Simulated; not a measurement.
# CaF2: moving one atom along a line

This session takes CaF2 and sets out to measure how stiffly atom 3 (F) is held and measure how stiffly atom 4 (F) is held.

Computed with an electronic-structure code (DFT r2SCAN, scalar-relativistic, plane waves, PAW, unless a step's input says otherwise).

4 further runs of the same task are left out: 2 that didn't finish, 2 set aside as unsound or not needed.

**1. The system as given**

The structure is orthorhombic, space group Pmc2_1 (No. 26). The conventional cell has a = 3.473 Å, b = 4.126 Å, c = 5.895 Å, α = 90.00°, β = 90.00°, γ = 90.00°. Ca (site symmetry m) has 7 F at 2.20 to 2.40 Å as nearest neighbours. F (site symmetry m) has 4 Ca at 2.38 to 2.40 Å as nearest neighbours. F (site symmetry m) is surrounded by 3 Ca at 2.20 to 2.29 Å.

Structure file:

```cif
data_structure
_symmetry_space_group_name_H-M 'Pmc2_1'
_symmetry_Int_Tables_number 26
_cell_length_a 3.4727
_cell_length_b 4.1257
_cell_length_c 5.8950
_cell_angle_alpha 90.000
_cell_angle_beta 90.000
_cell_angle_gamma 90.000
_cell_volume 84.46
loop_
_atom_site_label
_atom_site_type_symbol
_atom_site_symmetry_multiplicity
_atom_site_Wyckoff_symbol
_atom_site_fract_x
_atom_site_fract_y
_atom_site_fract_z
_atom_site_occupancy
Ca1 Ca 2 a 0.00000 0.14445 0.70230 1
F1 F 2 b 0.50000 0.08983 0.97976 1
F2 F 2 a 0.00000 0.63293 0.85095 1
```

It goes back to an entry of the Materials Project, which need not be the stable form.

It is the result of an earlier relaxation at this level (volume 14.08 Å³/atom; gap on the mesh: 7.07 eV).

**2. Zero of energy**

The reference gives a free energy of -6895.0256 eV, pressure 0.00 GPa, largest force 0.002 eV/Å and gap on the mesh 7.07 eV. It was computed beforehand with the settings of the runs below.

**3. The scan: moving one atom along a line**

Atom 3 (F) is moved by x along the Cartesian unit vector (-0.729, -0.406, 0.551); the cell and all other atoms stay fixed. Forces below are components along that vector, summed over the moved atoms. In a periodic cell its images move with it.

**4. x = -0.300 Å**

Contents of input.yaml:

```yaml
crystal:
  lattice:
    - [3.4726564949, 0.0, 0.0]
    - [0.0, 4.1256905227, 0.0]
    - [0.0, 0.0, 5.894978473]
  atoms:
    - { symbol: Ca, position: [0.0, 0.1444497508, 0.7022960016] }
    - { symbol: Ca, position: [0.0, 0.8555502492, 0.2022960016] }
    - { symbol: F, position: [0.562993349, 0.1193510515, 0.9517180173] }
    - { symbol: F, position: [0.0, 0.6329321505, 0.8509488] }
    - { symbol: F, position: [0.0, 0.3670678495, 0.3509488] }
    - { symbol: F, position: [0.5, 0.9101656311, 0.4797551983] }
basis:
  ecutwfc: 500
kpoints:
  mp_grid: { grid: [8, 6, 4] }
hamiltonian:
  xc: r2scan
scf:
  occupations: { method: gaussian, width: 0.05 }
output:
  forces: true
  stress: true
  eigenvalues: true
```

The run is started by

```
$ dft run input.yaml --threads 1 --pin off --max-ram 2560MiB --backend cpu --events-out ev --progress --plain --runs-dir out
```

The log of the run, cut to the lines that bear on the results:

```text
Warning: RAYON_NUM_THREADS=1 ignored (pool sized by the plan → 1); use --threads N
[...]
Pseudopotentials: kind: paw
Pseudopotential: Ca, paw, valence charge 10, recommended cutoff 500 eV (meta_gga), Ca.paw
Pseudopotential: F, paw, valence charge 7, recommended cutoff 500 eV (meta_gga), F.paw
Functional definition: r2SCAN
[...]
Crystal: 6 atoms, lattice volume = 84.458 Å³
Basis set: ecut = 500 eV, 2175 PW (Γ), exchange–correlation on 108×128×180 points (64 copies of the dense FFT grid, shifted against one another)
Bands: 30, of which v1, the nominal top of the filled ones, is band 24 counted from 1 (23 counted from 0)
Symmetry: 1 space group operations
Space group: P1 (ITA 1), of the structure as read, at distance tolerance 4.4e-5 Å
k-points: 100 of 192 (time reversal used)
[...]
SCF iter   1: F=—  HF=-6894.662566 eV  |F-HF|=—  |Δ(HF+E_count)|=         —  Δρ=1.04e-2  dr2=8.79e-2  dr2_τ=1.43e-1  ethr=1.77e-3  ⟨swp⟩=8.4  Hψ=16149  notcnv=0
[...]
SCF iter   7: F=-6894.804587 eV  HF=-6894.804587 eV  |F-HF|=4.18e-8  |Δ(HF+E_count)|=   3.17e-7  Δρ=6.83e-6  dr2=3.99e-8  dr2_τ=3.67e-9  ethr=2.08e-10  ⟨swp⟩=8.1  Hψ=13583  notcnv=0
[...]
SCF converged after 7 iterations
Free energy (F): -6894.804587 eV
[...]
E sigma→0 (E₀):  -6894.804587 eV
Fermi energy:    6.084421 eV
[...]
--- Forces (eV/Å), atoms counted from 1 ---
  atom   1  Ca     0.76371497     0.13137111    -0.62122356
  atom   2  Ca     0.05325631     0.02180003    -0.04375212
  atom   3  F     -1.24332504    -0.35692349     1.07687338
  atom   4  F      0.35409298     0.27239818     0.17121438
  atom   5  F      0.03291417     0.03101900    -0.20049925
  atom   6  F      0.03942034    -0.09960149    -0.38254000
[...]
--- Stress (GPa, compression-positive) ---
        2.079639      -0.302136      -2.203399
       -0.302136       0.611650      -0.455130
       -2.203399      -0.455130       1.493835
  P = ⅓ Tr σ = 1.3950 GPa (13.950 kbar)
--- Band table (eV; the first three rows and the last of 100) ---
[...]
```

Run time: 35 s. Hardware: 1 thread of Intel Xeon Platinum 8488C (Sapphire Rapids), shared host; peak memory 0.62 GiB.

**5. At x = 0.200 Å**

Edit input.yaml of step 4 so:

```diff
@@ -8,3 +8,3 @@
     - { symbol: Ca, position: [0.0, 0.8555502492, 0.2022960016] }
-    - { symbol: F, position: [0.562993349, 0.1193510515, 0.9517180173] }
+    - { symbol: F, position: [0.458004434, 0.0701565805, 0.9984466523] }
     - { symbol: F, position: [0.0, 0.6329321505, 0.8509488] }
```

The run is started by

```
$ dft run input.yaml --threads 1 --pin off --max-ram 2560MiB --backend cpu --events-out ev --progress --plain --runs-dir out
```

The log of the run, cut to the lines that bear on the results:

```text
[...]
SCF converged after 7 iterations
Free energy (F): -6894.924913 eV
[...]
E sigma→0 (E₀):  -6894.924913 eV
Fermi energy:    6.107306 eV
[...]
--- Forces (eV/Å), atoms counted from 1 ---
  atom   1  Ca    -0.07807041    -0.06463614    -0.06820425
  atom   2  Ca    -0.45110692    -0.24039151     0.38180199
  atom   3  F      0.81756502     0.43427912    -0.58789490
  atom   4  F     -0.22981447    -0.16952807    -0.12570761
  atom   5  F     -0.03546681    -0.02036652     0.12285779
  atom   6  F     -0.02313818     0.06058445     0.27718822
[...]
--- Stress (GPa, compression-positive) ---
        1.247844       1.098309      -0.614820
        1.098309       0.452300      -0.247627
       -0.614820      -0.247627       1.099142
  P = ⅓ Tr σ = 0.9331 GPa (9.331 kbar)
--- Band table (eV; the first three rows and the last of 100) ---
[...]
```

Wall time 45 s (1 thread of Intel Xeon Platinum 8488C (Sapphire Rapids), shared host); peak memory 0.61 GiB.

**6. At x = -0.100 Å**

Edit input.yaml of step 5 so:

```diff
@@ -8,3 +8,3 @@
     - { symbol: Ca, position: [0.0, 0.8555502492, 0.2022960016] }
-    - { symbol: F, position: [0.458004434, 0.0701565805, 0.9984466523] }
+    - { symbol: F, position: [0.520997783, 0.0996732631, 0.9704094713] }
     - { symbol: F, position: [0.0, 0.6329321505, 0.8509488] }
```

The run is started by

```
$ dft run input.yaml --threads 1 --pin off --max-ram 2560MiB --backend cpu --events-out ev --progress --plain --runs-dir out
```

The log of the run, cut to the lines that bear on the results:

```text
Warning: RAYON_NUM_THREADS=1 ignored (pool sized by the plan → 1); use --threads N
[...]
[... 4 set-up lines as earlier in the session ...]
[...]
Crystal: 6 atoms, lattice volume = 84.458 Å³
Basis set: ecut = 500 eV, 2175 PW (Γ), exchange–correlation on 108×128×180 points (64 copies of the dense FFT grid, shifted against one another)
Bands: 30, of which v1, the nominal top of the filled ones, is band 24 counted from 1 (23 counted from 0)
[... 2 set-up lines as earlier in the session ...]
k-points: 100 of 192 (time reversal used)
[...]
SCF iter   1: F=—  HF=-6894.864109 eV  |F-HF|=—  |Δ(HF+E_count)|=         —  Δρ=1.03e-2  dr2=8.67e-2  dr2_τ=1.39e-1  ethr=1.77e-3  ⟨swp⟩=8.5  Hψ=16209  notcnv=0
[...]
SCF iter   7: F=-6895.003170 eV  HF=-6895.003170 eV  |F-HF|=3.78e-8  |Δ(HF+E_count)|=   3.14e-7  Δρ=6.23e-6  dr2=3.30e-8  dr2_τ=3.16e-9  ethr=2.08e-10  ⟨swp⟩=8.5  Hψ=13645  notcnv=0
[...]
SCF converged after 7 iterations
Free energy (F): -6895.003170 eV
[...]
E sigma→0 (E₀):  -6895.003170 eV
Fermi energy:    6.113018 eV
[...]
--- Forces (eV/Å), atoms counted from 1 ---
  atom   1  Ca     0.13225658     0.03901262    -0.07377282
  atom   2  Ca     0.06566770     0.03461462    -0.05997286
  atom   3  F     -0.34014104    -0.13450163     0.26859366
  atom   4  F      0.11649107     0.08394540     0.05792158
  atom   5  F      0.01406236     0.00869743    -0.06227388
  atom   6  F      0.01168486    -0.03174489    -0.13043221
[...]
--- Stress (GPa, compression-positive) ---
        0.166320      -0.238212      -0.298322
       -0.238212       0.062588      -0.076955
       -0.298322      -0.076955       0.048711
  P = ⅓ Tr σ = 0.0925 GPa (0.925 kbar)
--- Band table (eV; the first three rows and the last of 100) ---
[...]
```

Run time: 48 s. Hardware: 1 thread of Intel Xeon Platinum 8488C (Sapphire Rapids), shared host; peak memory 0.61 GiB.

**7. Point x = 0.300 Å**

Edit input.yaml of step 6 so:

```diff
@@ -8,3 +8,3 @@
     - { symbol: Ca, position: [0.0, 0.8555502492, 0.2022960016] }
-    - { symbol: F, position: [0.520997783, 0.0996732631, 0.9704094713] }
+    - { symbol: F, position: [0.437006651, 0.0603176863, 1.0077923793] }
     - { symbol: F, position: [0.0, 0.6329321505, 0.8509488] }
```

The run is started by

```
$ dft run input.yaml --threads 1 --pin off --max-ram 2560MiB --backend cpu --events-out ev --progress --plain --runs-dir out
```

The log of the run, cut to the lines that bear on the results:

```text
Warning: RAYON_NUM_THREADS=1 ignored (pool sized by the plan → 1); use --threads N
[...]
[... 4 set-up lines as earlier in the session ...]
[...]
Crystal: 6 atoms, lattice volume = 84.458 Å³
Basis set: ecut = 500 eV, 2175 PW (Γ), exchange–correlation on 108×128×180 points (64 copies of the dense FFT grid, shifted against one another)
Bands: 30, of which v1, the nominal top of the filled ones, is band 24 counted from 1 (23 counted from 0)
[... 2 set-up lines as earlier in the session ...]
k-points: 100 of 192 (time reversal used)
[...]
SCF iter   1: F=—  HF=-6894.630336 eV  |F-HF|=—  |Δ(HF+E_count)|=         —  Δρ=1.03e-2  dr2=8.69e-2  dr2_τ=1.45e-1  ethr=1.77e-3  ⟨swp⟩=8.6  Hψ=16246  notcnv=0
[...]
SCF iter   7: F=-6894.774198 eV  HF=-6894.774198 eV  |F-HF|=3.60e-8  |Δ(HF+E_count)|=   1.94e-7  Δρ=7.78e-6  dr2=4.73e-8  dr2_τ=4.32e-9  ethr=2.08e-10  ⟨swp⟩=5.5  Hψ=13853  notcnv=0
[...]
SCF converged after 7 iterations
Free energy (F): -6894.774198 eV
[...]
E sigma→0 (E₀):  -6894.774198 eV
Fermi energy:    6.094530 eV
[...]
--- Forces (eV/Å), atoms counted from 1 ---
  atom   1  Ca    -0.06655518    -0.08781725    -0.16819717
  atom   2  Ca    -0.96327253    -0.52129690     0.80284758
  atom   3  F      1.46358921     0.81213195    -1.04829993
  atom   4  F     -0.34197291    -0.26219785    -0.19769027
  atom   5  F     -0.05565473    -0.03339615     0.18615511
  atom   6  F     -0.03617423     0.09248902     0.42522306
[...]
--- Stress (GPa, compression-positive) ---
        2.846571       2.086014      -1.627254
        2.086013       1.046093      -0.678912
       -1.627254      -0.678912       2.303011
  P = ⅓ Tr σ = 2.0652 GPa (20.652 kbar)
--- Band table (eV; the first three rows and the last of 100) ---
[...]
```

Wall time 36 s (1 thread of Intel Xeon Platinum 8488C (Sapphire Rapids), shared host); peak memory 0.62 GiB.

**8. Point x = -0.200 Å**

Edit input.yaml of step 7 so:

```diff
@@ -8,3 +8,3 @@
     - { symbol: Ca, position: [0.0, 0.8555502492, 0.2022960016] }
-    - { symbol: F, position: [0.437006651, 0.0603176863, 1.0077923793] }
+    - { symbol: F, position: [0.541995566, 0.1095121573, 0.9610637443] }
     - { symbol: F, position: [0.0, 0.6329321505, 0.8509488] }
```

The run is started by

```
$ dft run input.yaml --threads 1 --pin off --max-ram 2560MiB --backend cpu --events-out ev --progress --plain --runs-dir out
```

The log of the run, cut to the lines that bear on the results:

```text
Warning: RAYON_NUM_THREADS=1 ignored (pool sized by the plan → 1); use --threads N
[...]
[... 4 set-up lines as earlier in the session ...]
[...]
Crystal: 6 atoms, lattice volume = 84.458 Å³
Basis set: ecut = 500 eV, 2175 PW (Γ), exchange–correlation on 108×128×180 points (64 copies of the dense FFT grid, shifted against one another)
Bands: 30, of which v1, the nominal top of the filled ones, is band 24 counted from 1 (23 counted from 0)
[... 2 set-up lines as earlier in the session ...]
k-points: 100 of 192 (time reversal used)
[...]
SCF iter   1: F=—  HF=-6894.793267 eV  |F-HF|=—  |Δ(HF+E_count)|=         —  Δρ=1.03e-2  dr2=8.73e-2  dr2_τ=1.40e-1  ethr=1.77e-3  ⟨swp⟩=8.4  Hψ=16117  notcnv=0
[...]
SCF iter   7: F=-6894.933293 eV  HF=-6894.933293 eV  |F-HF|=3.97e-8  |Δ(HF+E_count)|=   2.94e-7  Δρ=6.59e-6  dr2=3.69e-8  dr2_τ=3.46e-9  ethr=2.08e-10  ⟨swp⟩=8.2  Hψ=13632  notcnv=0
[...]
SCF converged after 7 iterations
Free energy (F): -6894.933293 eV
[...]
E sigma→0 (E₀):  -6894.933293 eV
Fermi energy:    6.103222 eV
[...]
--- Forces (eV/Å), atoms counted from 1 ---
  atom   1  Ca     0.37013702     0.08480737    -0.26263825
  atom   2  Ca     0.07563866     0.03713976    -0.06898687
  atom   3  F     -0.72962841    -0.24877007     0.60376852
  atom   4  F      0.23425627     0.17246962     0.11423960
  atom   5  F      0.02513421     0.01887079    -0.12850287
  atom   6  F      0.02450796    -0.06447228    -0.25781290
[...]
--- Stress (GPa, compression-positive) ---
        0.842012      -0.326860      -1.011735
       -0.326860       0.269306      -0.239180
       -1.011735      -0.239180       0.519696
  P = ⅓ Tr σ = 0.5437 GPa (5.437 kbar)
--- Band table (eV; the first three rows and the last of 100) ---
[...]
```

Wall time 36 s (1 thread of Intel Xeon Platinum 8488C (Sapphire Rapids), shared host); peak memory 0.62 GiB.

**9. The scan collected**

All points in order; energies are free energies above the reference cell:

```
 x (Å)  ΔE (meV/cell)  force on the moved atoms (eV/Å)  pressure (GPa)  gap on the mesh (eV)
-0.300          221.0                            1.645             1.4                  6.91
-0.200           92.3                            0.966             0.5                  6.99
-0.100           22.4                            0.451             0.1                  7.04
 0.000            0.0                            0.000             0.0                  7.07
 0.200          100.6                           -1.096             0.9                  7.03
 0.300          251.4                           -1.974             2.1                  6.97
```

**10. Next: moving one atom along a line**

Atom 4 (F) is moved by x along the Cartesian unit vector (0.000, -0.917, -0.399); the cell and all other atoms stay fixed. Forces below are components along that vector, summed over the moved atoms. In a periodic cell its images move with it.

**11. At x = -0.600 Å**

Edit input.yaml of step 8 so:

```diff
@@ -8,4 +8,4 @@
     - { symbol: Ca, position: [0.0, 0.8555502492, 0.2022960016] }
-    - { symbol: F, position: [0.541995566, 0.1095121573, 0.9610637443] }
-    - { symbol: F, position: [0.0, 0.6329321505, 0.8509488] }
+    - { symbol: F, position: [0.5, 0.0898343689, 0.9797551983] }
+    - { symbol: F, position: [0.0, 0.7662999978, 0.891534712] }
     - { symbol: F, position: [0.0, 0.3670678495, 0.3509488] }
```

The run is started by

```
$ dft run input.yaml --threads 1 --pin off --max-ram 2560MiB --backend cpu --events-out ev --progress --plain --runs-dir out
```

The log of the run, cut to the lines that bear on the results:

```text
Warning: RAYON_NUM_THREADS=1 ignored (pool sized by the plan → 1); use --threads N
[...]
[... 4 set-up lines as earlier in the session ...]
[...]
Crystal: 6 atoms, lattice volume = 84.458 Å³
Basis set: ecut = 500 eV, 2175 PW (Γ), exchange–correlation on 108×128×180 points (64 copies of the dense FFT grid, shifted against one another)
Bands: 30, of which v1, the nominal top of the filled ones, is band 24 counted from 1 (23 counted from 0)
Symmetry: 2 space group operations
Space group: Pm (ITA 6), of the structure as read, at distance tolerance 4.4e-5 Å
k-points: 70 of 192 (time reversal used)
[...]
SCF iter   1: F=—  HF=-6893.063277 eV  |F-HF|=—  |Δ(HF+E_count)|=         —  Δρ=1.05e-2  dr2=9.07e-2  dr2_τ=1.83e-1  ethr=1.77e-3  ⟨swp⟩=8.5  Hψ=11287  notcnv=0
[...]
SCF iter   7: F=-6893.231399 eV  HF=-6893.231399 eV  |F-HF|=5.13e-8  |Δ(HF+E_count)|=   7.34e-7  Δρ=9.31e-6  dr2=6.84e-8  dr2_τ=6.56e-9  ethr=2.08e-10  ⟨swp⟩=6.0  Hψ=9704  notcnv=0
[...]
SCF converged after 7 iterations
Free energy (F): -6893.231399 eV
[...]
E sigma→0 (E₀):  -6893.231399 eV
Fermi energy:    6.295468 eV
[...]
--- Forces (eV/Å), atoms counted from 1 ---
  atom   1  Ca     0.00000000     2.82048069    -1.36751594
  atom   2  Ca     0.00000000     1.08932520     4.10031374
  atom   3  F      0.00000000     1.77853897     0.20595478
  atom   4  F     -0.00000000    -5.70144052    -3.40710265
  atom   5  F      0.00000000     0.08234594     0.09112302
  atom   6  F      0.00000000    -0.06948811     0.37728738
[...]
--- Stress (GPa, compression-positive) ---
        6.061048       0.000000       0.000000
        0.000000      11.333376      -0.716219
        0.000000      -0.716218      17.963465
  P = ⅓ Tr σ = 11.7860 GPa (117.860 kbar)
--- Band table (eV; the first three rows and the last of 70) ---
[...]
```

Run time: 25 s. Hardware: 1 thread of Intel Xeon Platinum 8488C (Sapphire Rapids), shared host; peak memory 0.56 GiB.

**12. Changed: mp_grid.grid [6, 5, 3]**

Edit input.yaml of step 11 so:

```diff
@@ -15,3 +15,3 @@
 kpoints:
-  mp_grid: { grid: [8, 6, 4] }
+  mp_grid: { grid: [6, 5, 3] }
 hamiltonian:
@@ -22,3 +22,3 @@
   forces: true
+  eigenvalues: true
   stress: true
-  eigenvalues: true
```

The run is started by

```
$ dft run input.yaml --threads 1 --pin off --max-ram 2560MiB --backend cpu --events-out ev --progress --plain --runs-dir out
```

The log of the run, cut to the lines that bear on the results:

```text
Warning: RAYON_NUM_THREADS=1 ignored (pool sized by the plan → 1); use --threads N
[...]
[... 4 set-up lines as earlier in the session ...]
[...]
Crystal: 6 atoms, lattice volume = 84.458 Å³
Basis set: ecut = 500 eV, 2175 PW (Γ), exchange–correlation on 108×128×180 points (64 copies of the dense FFT grid, shifted against one another)
Bands: 30, of which v1, the nominal top of the filled ones, is band 24 counted from 1 (23 counted from 0)
[... 2 set-up lines as earlier in the session ...]
k-points: 32 of 90 (time reversal used)
[...]
SCF iter   1: F=—  HF=-6893.063309 eV  |F-HF|=—  |Δ(HF+E_count)|=         —  Δρ=1.05e-2  dr2=9.06e-2  dr2_τ=1.83e-1  ethr=1.77e-3  ⟨swp⟩=8.6  Hψ=5187  notcnv=0
[...]
SCF iter   7: F=-6893.231429 eV  HF=-6893.231429 eV  |F-HF|=5.06e-8  |Δ(HF+E_count)|=   7.44e-7  Δρ=9.24e-6  dr2=6.68e-8  dr2_τ=6.39e-9  ethr=2.08e-10  ⟨swp⟩=6.1  Hψ=4422  notcnv=0
[...]
SCF converged after 7 iterations
Free energy (F): -6893.231429 eV
[...]
E sigma→0 (E₀):  -6893.231429 eV
Fermi energy:    6.285475 eV
[...]
--- Forces (eV/Å), atoms counted from 1 ---
  atom   1  Ca     0.00000000     2.82048100    -1.36751519
  atom   2  Ca     0.00000000     1.08933029     4.10032137
  atom   3  F      0.00000000     1.77852405     0.20594074
  atom   4  F     -0.00000000    -5.70141727    -3.40711108
  atom   5  F      0.00000000     0.08234865     0.09111380
  atom   6  F      0.00000000    -0.06950226     0.37729564
[...]
--- Stress (GPa, compression-positive) ---
        6.060826       0.000000       0.000000
        0.000000      11.333074      -0.716231
        0.000000      -0.716230      17.963659
  P = ⅓ Tr σ = 11.7859 GPa (117.859 kbar)
--- Band table (eV; the first three rows and the last of 32) ---
[...]
```

Run time: 12 s. Hardware: 1 thread of Intel Xeon Platinum 8488C (Sapphire Rapids), shared host; peak memory 0.5 GiB.

```
    run     ending  energy change  pressure (GPa)  gap (eV)  force (eV/Å)  cycles  time
step 11  converged              0            11.8      6.60          6.64       7  25 s
variant  converged   0.0 meV/atom            11.8      6.62          6.64       7  12 s
```

Changing the k-point mesh moves the energy by 0.0 meV/atom, and the gap on the mesh goes from 6.60 to 6.62 eV. Sampling errors of the energy have no fixed sign. A gap read on a mesh depends on which points the mesh holds, and a coarse mesh shifts the density too. Cost: 12 s against 25 s.

**13. At x = 0.450 Å**

Edit input.yaml of step 11 so:

```diff
@@ -9,3 +9,3 @@
     - { symbol: F, position: [0.5, 0.0898343689, 0.9797551983] }
-    - { symbol: F, position: [0.0, 0.7662999978, 0.891534712] }
+    - { symbol: F, position: [0.0, 0.5329062651, 0.820509366] }
     - { symbol: F, position: [0.0, 0.3670678495, 0.3509488] }
```

The run is started by

```
$ dft run input.yaml --threads 1 --pin off --max-ram 2560MiB --backend cpu --events-out ev --progress --plain --runs-dir out
```

The log of the run, cut to the lines that bear on the results:

```text
[...]
SCF converged after 7 iterations
Free energy (F): -6893.575880 eV
[...]
E sigma→0 (E₀):  -6893.575880 eV
Fermi energy:    6.112215 eV
[...]
--- Forces (eV/Å), atoms counted from 1 ---
  atom   1  Ca    -0.00000000    -6.84153824    -3.13484590
  atom   2  Ca     0.00000000    -0.04207774     0.18306207
  atom   3  F     -0.00000000    -0.85397944     0.17303021
  atom   4  F      0.00000000     7.82499778     3.43741113
  atom   5  F     -0.00000000     0.03497247    -0.37720876
  atom   6  F     -0.00000000    -0.12247401    -0.28139671
[...]
--- Stress (GPa, compression-positive) ---
       -0.245913       0.000000       0.000000
        0.000000      18.405087       7.456735
        0.000000       7.456734       4.125981
  P = ⅓ Tr σ = 7.4284 GPa (74.284 kbar)
--- Band table (eV; the first three rows and the last of 70) ---
[...]
```

It took 27 s on 1 thread of Intel Xeon Platinum 8488C (Sapphire Rapids), shared host; peak memory 0.56 GiB.

(Part 1 of 2 ends here.)
